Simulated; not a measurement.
input.yaml

```yaml
crystal:
  lattice:
    - [-3.2494, -5.628126, 0.0]
    - [4.8741, -2.814063, 0.0]
    - [0.0, 0.0, 5.2038]
  atoms:
    - { symbol: Zn, position: [0.49999999, 0.33333333, 0.0] }
    - { symbol: Zn, position: [0.49999999, 0.66666666, 0.5] }
    - { symbol: O, position: [0.49999999, 0.33333333, 0.3821] }
    - { symbol: "N", position: [0.24999999, 0.83333333, 0.3821] }
    - { symbol: Zn, position: [0.24999999, 0.83333333, 0.0] }
    - { symbol: Zn, position: [0.25, 0.16666666, 0.5] }
    - { symbol: O, position: [0.25, 0.16666666, 0.8821] }
    - { symbol: Zn, position: [0.0, 0.33333333, 0.0] }
    - { symbol: Zn, position: [0.0, 0.66666666, 0.5] }
    - { symbol: O, position: [0.0, 0.33333333, 0.3821] }
    - { symbol: O, position: [0.0, 0.66666666, 0.8821] }
    - { symbol: Zn, position: [0.74999998, 0.83333332, 0.0] }
    - { symbol: Zn, position: [0.74999999, 0.16666666, 0.5] }
    - { symbol: O, position: [0.74999998, 0.83333332, 0.3821] }
    - { symbol: O, position: [0.74999999, 0.16666666, 0.8821] }
total_charge: 1
basis:
  ecutwfc: 420.0
kpoints:
  mp_grid: { grid: [2, 2, 2] }
hamiltonian:
  xc: pbe
  dispersion: d3bj
  pseudopotentials: { kind: paw, paw: { folder: soft_1 } }
scf:
  occupations: { method: fermi_dirac, width: 0.02 }
  lower_state_search: "off"
relax:
  f_tol: 0.03
  max_steps: 60
  adjacent_minimum: "off"
```

Launched with:

```bash
$ dft run input.yaml --threads 1 --pin off --max-ram 3072MiB --backend cpu --events-out ev --progress --plain --runs-dir out
```

Hardware: 1 thread of Intel(R) Xeon(R) Platinum 8175M CPU @ 2.50GHz (Skylake/Cascade Lake), on a shared host.

Q: Roughly how long does this run take, and how much memory?

A: 50 s, with a peak of 0.55 GiB, for 6 ionic steps.
